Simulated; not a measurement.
Program: an electronic-structure code.

The input (input.yaml):

```yaml
crystal:
  lattice:
    - [6.162, 0.0, 0.0]
    - [-3.081, 5.336449, 0.0]
    - [0.0, 0.0, 16.437342]
  atoms:
    - { symbol: Al, position: [0.1666667, 0.3333333, 0.0608371] }
    - { symbol: Al, position: [0.33316473, 0.16386608, 0.21284136] }
    - { symbol: "N", position: [0.15995884, 0.32600292, 0.18236132] }
    - { symbol: "N", position: [0.46014319, 0.12012193, 0.32526361] }
    - { symbol: Al, position: [0.1666667, 0.8333333, 0.0608371] }
    - { symbol: Al, position: [0.34082959, 0.65748481, 0.21796369] }
    - { symbol: "N", position: [0.16821127, 0.82621151, 0.18450923] }
    - { symbol: "N", position: [0.46733808, 0.61446889, 0.32284394] }
    - { symbol: Al, position: [0.6666667, 0.3333333, 0.0608371] }
    - { symbol: Al, position: [0.82477722, 0.16977782, 0.21061163] }
    - { symbol: "N", position: [0.66603808, 0.34508831, 0.17671771] }
    - { symbol: "N", position: [0.64913147, 0.12301337, 0.32448515] }
    - { symbol: Al, position: [0.6666667, 0.8333333, 0.0608371] }
    - { symbol: Al, position: [0.83152733, 0.67639309, 0.21662592] }
    - { symbol: "N", position: [0.6674894, 0.84109705, 0.17433554] }
    - { symbol: "N", position: [0.69155748, 0.66962915, 0.32577142] }
    - { symbol: B, position: [0.83196575, 0.7162564, 0.40905869] }
    - { symbol: Cl, position: [1.02265167, 1.06107487, 0.41240031] }
    - { symbol: Cl, position: [0.62998983, 0.58516062, 0.49610098] }
    - { symbol: Cl, position: [1.04533856, 0.59306257, 0.38945224] }
basis:
  ecutwfc: 420.0
kpoints:
  mp_grid: { grid: [3, 3, 1] }
hamiltonian:
  xc: pbe
  dispersion: d3bj
  pseudopotentials: { kind: paw, paw: { folder: soft_1 } }
scf:
  occupations: { method: gaussian, width: 0.05 }
  lower_state_search: "off"
  max_iter: 91
neb:
  images: 3
  f_tol: 0.05
  max_iterations: 8
  order_check: false
  constraints: [{ sites: [0, 4, 8, 12] }]
  final_atoms:
    - { symbol: Al, position: [0.1666667, 0.3333333, 0.0608371] }
    - { symbol: Al, position: [0.33152731, 0.17639305, 0.21662592] }
    - { symbol: "N", position: [0.16748938, 0.34109701, 0.17433554] }
    - { symbol: "N", position: [0.19155746, 0.16962911, 0.32577142] }
    - { symbol: Al, position: [0.1666667, 0.8333333, 0.0608371] }
    - { symbol: Al, position: [0.3247772, 0.66977778, 0.21061163] }
    - { symbol: "N", position: [0.16603806, 0.84508827, 0.17671771] }
    - { symbol: "N", position: [0.14913145, 0.62301333, 0.32448515] }
    - { symbol: Al, position: [0.6666667, 0.3333333, 0.0608371] }
    - { symbol: Al, position: [0.84082957, 0.15748477, 0.21796369] }
    - { symbol: "N", position: [0.66821125, 0.32621147, 0.18450923] }
    - { symbol: "N", position: [0.96733806, 0.11446885, 0.32284394] }
    - { symbol: Al, position: [0.6666667, 0.8333333, 0.0608371] }
    - { symbol: Al, position: [0.83316471, 0.66386604, 0.21284136] }
    - { symbol: "N", position: [0.65995882, 0.82600288, 0.18236132] }
    - { symbol: "N", position: [0.96014317, 0.62012189, 0.32526361] }
    - { symbol: B, position: [1.33196573, 1.21625636, 0.40905869] }
    - { symbol: Cl, position: [1.52265165, 1.56107483, 0.41240031] }
    - { symbol: Cl, position: [1.12998981, 1.08516058, 0.49610098] }
    - { symbol: Cl, position: [1.54533854, 1.09306253, 0.38945224] }
  n_images: 5
```

Run as:

```bash
$ dft run input.yaml --threads 2 --pin off --max-ram 5120MiB --backend cpu --events-out ev --progress --plain --runs-dir out
```

Does this input run?

The input was rejected before any iteration.

```
Error: YAML parse error: error: line 66 column 3: unknown field `n_images`, expected one of images, spring, climbing, order_check, relax_end_points, f_tol, exx_force_gate, max_iterations, max_displacement, density_extrapolation, optimiser, initial_path, freeze_fraction, magnetization_jump, magnetization_bend, levels_near_fermi, parallel_images, constraints, final_atoms
  --> <input>:66:3
   |
64 |     - { symbol: Cl, position: [1.12998981, 1.08516058, 0.49610098] …
65 |     - { symbol: Cl, position: [1.54533854, 1.09306253, 0.38945224] …
66 |   n_images: 5
   |   ^ unknown field `n_images`, expected one of images, spring, climbing, order_check, relax_end_points, f_tol, exx_force_gate, max_iterations, max_displacement, density_extrapolation, optimiser, initial_path, freeze_fraction, magnetization_jump, magnetization_bend, levels_near_fermi, parallel_images, constraints, final_atoms
67 | checkpoint: { write: ck, compress: false, write_wavefunctions: fals…
```

Timing: the PBE-D3(BJ) path search behind this (20 atoms in its input) lasted 0.02 s of wall time on 2 threads of Arm Neoverse V2. The host was shared, and the program was a development build.
